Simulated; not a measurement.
# CH₄BClO₂: single points with varied inputs, part 2 of 2

Gaussian basis; the settings change from run to run. Earlier steps stand in the parts before.

## Step 7: BLYP/aug-cc-pVDZ

Set apart from the defaults: relativity set to scalar.

Contents of in.yaml:

```yaml
crystal:
  periodic: [false, false, false]
  atoms:
    - {symbol: B, position_ang: [-0.081137, 0.856855, -0.958158]}
    - {symbol: C, position_ang: [-0.133877, -0.280760, 0.151837]}
    - {symbol: O, position_ang: [0.459553, -1.419048, -0.039796]}
    - {symbol: O, position_ang: [-0.712931, -0.064199, 1.293055]}
    - {symbol: Cl, position_ang: [1.536281, 1.605054, -0.295911]}
    - {symbol: H, position_ang: [-0.996900, 1.620908, -0.824301]}
    - {symbol: H, position_ang: [0.078676, 0.378074, -2.046986]}
    - {symbol: H, position_ang: [0.505752, -1.991223, 0.741908]}
    - {symbol: H, position_ang: [-0.566816, -0.751860, 1.961152]}
basis:
  gaussian: {orbitals: aug-cc-pVDZ}
hamiltonian: {xc: {name: BLYP}, pseudopotentials: {relativity: scalar}}
output: {forces: true}
```

Started as:

```
$ dft run in.yaml --threads 2 --pin off --events-out ev --progress --plain --max-ram 4352MiB
```

Log (excerpt; [...] marks lines left out):

```text
Functional definition: BLYP
  name "BLYP"
  cite "Becke, Phys. Rev. A 38, 3098 (1988) doi:10.1103/PhysRevA.38.3098"
  cite "Lee, Yang & Parr, Phys. Rev. B 37, 785 (1988) doi:10.1103/PhysRevB.37.785"
[...]
1352 factors; their error is unknown
[...]
mean field -18431.48549469 eV, -677.3445986202 hartree, gradient 1.5e-5 eV, S^2 0.000000; 0 other end points of the search recorded, 0 dependent functions left out
[...]
reference -18431.48591695 eV, -677.3446141379 hartree; 24, 24 occupied and 131, 131 virtual orbitals, 1352 factors
Total energy: -18431.48591695 eV, -677.3446141379 hartree
Relativity: scalar
Atom 0 at    -0.081137     0.856855    -0.958158 Å, force    -0.440975    -0.164151    -0.221080 eV/Å
Atom 1 at    -0.133877    -0.280760     0.151837 Å, force    -0.068095     0.748639    -0.820992 eV/Å
Atom 2 at     0.459553    -1.419048    -0.039796 Å, force     0.674576    -0.942092    -0.883016 eV/Å
Atom 3 at    -0.712931    -0.064199     1.293055 Å, force    -0.850978     0.820730     0.851220 eV/Å
Atom 4 at     1.536281     1.605054    -0.295911 Å, force     0.708933     0.433380     0.183159 eV/Å
Atom 5 at    -0.996900     1.620908    -0.824301 Å, force    -0.183151     0.172842     0.003385 eV/Å
Atom 6 at     0.078676     0.378074    -2.046986 Å, force     0.030002    -0.073590    -0.238955 eV/Å
Atom 7 at     0.505752    -1.991223     0.741908 Å, force     0.041698    -0.471145     0.589463 eV/Å
Atom 8 at    -0.566816    -0.751860     1.961152 Å, force     0.087989    -0.524613     0.536815 eV/Å
Dipole moment:    -0.307610    -1.176748     0.925573 e Å
```

Run time: 4.4 s. Hardware: 2 threads of Arm Neoverse V1, shared host.

Largest force 1.457 eV/Å, dipole 7.34 D.

## Step 8: HSE06/cc-pVTZ

Set apart from the defaults: atoms shaken by 0.15 Å, finite nuclei, D3(BJ) dispersion.

Contents of in.yaml:

```yaml
crystal:
  periodic: [false, false, false]
  atoms:
    - {symbol: B, position_ang: [0.043396, 0.887036, -0.953159]}
    - {symbol: C, position_ang: [0.077216, -0.418598, 0.092338]}
    - {symbol: O, position_ang: [0.714346, -1.479266, -0.036875]}
    - {symbol: O, position_ang: [-0.866591, -0.036286, 1.114718]}
    - {symbol: Cl, position_ang: [1.756691, 1.865374, -0.104496]}
    - {symbol: H, position_ang: [-1.077584, 1.433684, -0.826876]}
    - {symbol: H, position_ang: [-0.041188, 0.541152, -2.025058]}
    - {symbol: H, position_ang: [0.726724, -1.841478, 0.957039]}
    - {symbol: H, position_ang: [-0.481991, -0.877869, 2.199197]}
basis:
  gaussian: {orbitals: cc-pVTZ, nuclear_model: gaussian}
hamiltonian: {xc: {name: HSE06}, dispersion: d3bj}
output: {forces: true}
```

Launched as before.

Log (excerpt; [...] marks lines left out):

```text
Functional definition: HSE06
  name "HSE06"
  cite "Heyd, Scuseria & Ernzerhof, J. Chem. Phys. 118, 8207 (2003) doi:10.1063/1.1564060"
  cite "Krukau, Vydrov, Izmaylov & Scuseria, J. Chem. Phys. 125, 224106 (2006) doi:10.1063/1.2404663"
  cite "Heyd & Scuseria, J. Chem. Phys. 120, 7274 (2004) doi:10.1063/1.1668634"
  cite "Ernzerhof & Perdew, J. Chem. Phys. 109, 3313 (1998) doi:10.1063/1.476928"
  cite "Perdew, Burke & Ernzerhof, Phys. Rev. Lett. 77, 3865 (1996) doi:10.1103/PhysRevLett.77.3865"
  parent pbe
[...]
  # The whole range is PBE's own exchange, as in plane waves. The composition of these papers is wPBEh.
[...]
1258 factors; their error is unknown
99 factors; integrals over basis functions are off by at most 5.4e-7 eV
[...]
Total energy: -18382.98567408 eV, -675.5622630872 hartree
Atom 0 at     0.043396     0.887036    -0.953159 Å, force    -0.525640     0.332403     2.539912 eV/Å
Atom 1 at     0.077216    -0.418598     0.092338 Å, force    -4.535582     6.076939     0.305959 eV/Å
Atom 2 at     0.714346    -1.479266    -0.036875 Å, force     0.411193    -1.678140     4.519264 eV/Å
Atom 3 at    -0.866591    -0.036286     1.114718 Å, force     5.816689    -5.857357     1.214902 eV/Å
Atom 4 at     1.756691     1.865374    -0.104496 Å, force    -1.969504    -1.249894    -1.020539 eV/Å
Atom 5 at    -1.077584     1.433684    -0.826876 Å, force     1.217995     0.162260     0.631244 eV/Å
Atom 6 at    -0.041188     0.541152    -2.025058 Å, force     1.149746    -0.583405    -1.993605 eV/Å
Atom 7 at     0.726724    -1.841478     0.957039 Å, force     0.201507    -0.148060    -2.627467 eV/Å
Atom 8 at    -0.481991    -0.877869     2.199197 Å, force    -1.766404     2.945253    -3.569670 eV/Å
Dipole moment:    -0.237997    -1.349892     0.785748 e Å
```

Run time: 7 s. Hardware: 2 threads of Arm Neoverse V1, shared host; peak memory 0.55 GiB.

Largest force 8.344 eV/Å, dipole 7.59 D.

## Step 9: B3LYP5/def2-mTZVP

This run has multiplicity 3, the search for lower states set to light.

Contents of in.yaml:

```yaml
crystal:
  periodic: [false, false, false]
  atoms:
    - {symbol: B, position_ang: [-0.081137, 0.856855, -0.958158]}
    - {symbol: C, position_ang: [-0.133877, -0.280760, 0.151837]}
    - {symbol: O, position_ang: [0.459553, -1.419048, -0.039796]}
    - {symbol: O, position_ang: [-0.712931, -0.064199, 1.293055]}
    - {symbol: Cl, position_ang: [1.536281, 1.605054, -0.295911]}
    - {symbol: H, position_ang: [-0.996900, 1.620908, -0.824301]}
    - {symbol: H, position_ang: [0.078676, 0.378074, -2.046986]}
    - {symbol: H, position_ang: [0.505752, -1.991223, 0.741908]}
    - {symbol: H, position_ang: [-0.566816, -0.751860, 1.961152]}
basis:
  gaussian: {orbitals: def2-mTZVP}
magnetization: {spin_polarized: true, initial_magnetization: 2}
hamiltonian: {xc: {name: B3LYP5}}
scf: {lower_state_search: light}
output: {forces: true}
```

The command is unchanged.

Log (excerpt; [...] marks lines left out):

```text
Functional definition: B3LYP5
  name "B3LYP5"
  cite "Stephens, Devlin, Chabalowski & Frisch, J. Phys. Chem. 98, 11623 (1994) doi:10.1021/j100096a001"
  cite "Becke, Phys. Rev. A 38, 3098 (1988) doi:10.1103/PhysRevA.38.3098"
  cite "Lee, Yang & Parr, Phys. Rev. B 37, 785 (1988) doi:10.1103/PhysRevB.37.785"
  cite "Vosko, Wilk & Nusair, Can. J. Phys. 58, 1200 (1980) doi:10.1139/p80-159"
[...]
1067 factors; their error is unknown
[...]
mean field -18388.72978084 eV, -675.7733551170 hartree, gradient 3.2e-6 eV, S^2 2.006668; 3 other end points of the search recorded, 0 dependent functions left out
[...]
reference -18388.73003133 eV, -675.7733643224 hartree; 25, 23 occupied and 95, 97 virtual orbitals, 1067 factors
Total energy: -18388.73003133 eV, -675.7733643224 hartree
Atom 0 at    -0.081137     0.856855    -0.958158 Å, force    -0.459798     0.136454    -0.543578 eV/Å
Atom 1 at    -0.133877    -0.280760     0.151837 Å, force    -0.908956     0.978825    -1.794508 eV/Å
Atom 2 at     0.459553    -1.419048    -0.039796 Å, force     1.978201    -3.257927    -1.071194 eV/Å
Atom 3 at    -0.712931    -0.064199     1.293055 Å, force    -1.859425     1.176572     3.291424 eV/Å
Atom 4 at     1.536281     1.605054    -0.295911 Å, force     0.839182     0.969518    -0.247237 eV/Å
Atom 5 at    -0.996900     1.620908    -0.824301 Å, force     0.147699     0.041242     0.359270 eV/Å
Atom 6 at     0.078676     0.378074    -2.046986 Å, force     0.317628    -0.155143     0.166070 eV/Å
Atom 7 at     0.505752    -1.991223     0.741908 Å, force    -0.038082     0.067735    -0.067795 eV/Å
Atom 8 at    -0.566816    -0.751860     1.961152 Å, force    -0.016449     0.042725    -0.092451 eV/Å
Dipole moment:     0.150545    -0.409204     0.548408 e Å
```

It took 19 s on 2 threads of Arm Neoverse V1, shared host; peak memory 0.46 GiB.

Largest force 3.959 eV/Å, dipole 3.37 D, ⟨S²⟩ 2.007.

## Step 10: wPBEh/6-31G

Options: density fitting with def2-universal-jkfit.

in.yaml, as its differences from that of step 9:

```diff
@@ -13,6 +13,4 @@
 basis:
-  gaussian: {orbitals: def2-mTZVP}
-magnetization: {spin_polarized: true, initial_magnetization: 2}
-hamiltonian: {xc: {name: B3LYP5}}
-scf: {lower_state_search: light}
+  gaussian: {orbitals: 6-31G, fitting: {mean_field: def2-universal-jkfit}}
+hamiltonian: {xc: {name: wPBEh}}
 output: {forces: true}
```

The command is unchanged.

Log (excerpt; [...] marks lines left out):

```text
Functional definition: wPBEh
  name "wPBEh"
  cite "Heyd, Scuseria & Ernzerhof, J. Chem. Phys. 118, 8207 (2003) doi:10.1063/1.1564060"
  cite "Krukau, Vydrov, Izmaylov & Scuseria, J. Chem. Phys. 125, 224106 (2006) doi:10.1063/1.2404663"
  cite "Heyd & Scuseria, J. Chem. Phys. 120, 7274 (2004) doi:10.1063/1.1668634"
  cite "Ernzerhof & Perdew, J. Chem. Phys. 109, 3313 (1998) doi:10.1063/1.476928"
  cite "Perdew, Burke & Ernzerhof, Phys. Rev. Lett. 77, 3865 (1996) doi:10.1103/PhysRevLett.77.3865"
  parent pbe
[...]
504 factors; integrals over basis functions are off by at most 4.6e-2 eV
504 factors; integrals over basis functions are off by at most 1.8e-7 eV
[...]
mean field -18381.89393507 eV, -675.5221424187 hartree, gradient 4.8e-5 eV, S^2 0.000000; 0 other end points of the search recorded, 0 dependent functions left out
[...]
reference -18381.89396154 eV, -675.5221433914 hartree; 24, 24 occupied and 33, 33 virtual orbitals, 504 factors
Total energy: -18381.89396154 eV, -675.5221433914 hartree
Atom 0 at    -0.081137     0.856855    -0.958158 Å, force    -0.850343    -0.474059    -0.266169 eV/Å
Atom 1 at    -0.133877    -0.280760     0.151837 Å, force    -0.230597     1.583756    -1.812851 eV/Å
Atom 2 at     0.459553    -1.419048    -0.039796 Å, force     0.524967    -0.942917    -0.348420 eV/Å
Atom 3 at    -0.712931    -0.064199     1.293055 Å, force    -0.583580     0.338022     0.911759 eV/Å
Atom 4 at     1.536281     1.605054    -0.295911 Å, force     0.951017     0.546174     0.281463 eV/Å
Atom 5 at    -0.996900     1.620908    -0.824301 Å, force     0.054245    -0.020611    -0.027153 eV/Å
Atom 6 at     0.078676     0.378074    -2.046986 Å, force    -0.005883     0.048723     0.041163 eV/Å
Atom 7 at     0.505752    -1.991223     0.741908 Å, force     0.317681    -0.825660     0.328656 eV/Å
Atom 8 at    -0.566816    -0.751860     1.961152 Å, force    -0.177507    -0.253429     0.891552 eV/Å
Dipole moment:    -0.376572    -1.367343     1.058650 e Å
```

Run time: 1.2 s. Hardware: 2 threads of Arm Neoverse V1, shared host.

Largest force 2.418 eV/Å, dipole 8.50 D.

## Step 11: The runs in one table

| level | charge | multiplicity | geometry | functions | energy (eV) | time |
| --- | --- | --- | --- | --- | --- | --- |
| HSE06/ANO-RCC-VTZP | 0 | 1 | scaled | 210 | -18427.475 | 17 s |
| B3LYP5/pcseg-2 | 0 | 1 | relaxed | 210 | -18431.598 | 7 s |
| B2PLYP/aug-cc-pVTZ | -1 | 2 | shaken | 326 | -18390.584 | 2.9 min |
| revPBE0/def2-mTZVP | 0 | 1 | shaken | 120 | -18387.076 | 2.2 s |
| B3LYP5/def2-TZVPP | 1 | 2 | relaxed | 222 | -18384.246 | 16 s |
| BLYP/aug-cc-pVDZ | 0 | 1 | relaxed | 155 | -18431.486 | 4.4 s |
| HSE06/cc-pVTZ | 0 | 1 | shaken | 210 | -18382.986 | 7 s |
| B3LYP5/def2-mTZVP | 0 | 3 | relaxed | 120 | -18388.730 | 19 s |
| wPBEh/6-31G | 0 | 1 | relaxed | 57 | -18381.894 | 1.2 s |

## Step 12: Results

What follows sums up all 2 parts.

| quantity | value |
| --- | --- |
| runs | 9 |
| quickest | wPBEh/6-31G, 1.2 s |
| slowest | B2PLYP/aug-cc-pVTZ, 2.9 min |
| spread of total energies, same state and geometry | 49.7 eV |
| dipole, same state and geometry | 7.34 to 8.50 D |

In words: B2PLYP/aug-cc-pVTZ took 140 times as long as wPBEh/6-31G. The jobs differ in tasks and options as well as level. Total energies at one charge and spin differ by 50 eV between levels, so only differences within one level mean anything. Some of these runs are scalar-relativistic and others not, which shifts the totals of all-electron atoms past neon by eV; core potentials, where a basis has them, take the core out of the total altogether. At the PBE0-D4/def2-TZVP geometry and in the same state, runs without warnings or point charges leave forces up to 2.42 eV/Å (wPBEh/6-31G), against 8.3 eV/Å where the atoms were moved. At that geometry and state the dipole changes by 16 % between the lowest and highest value.
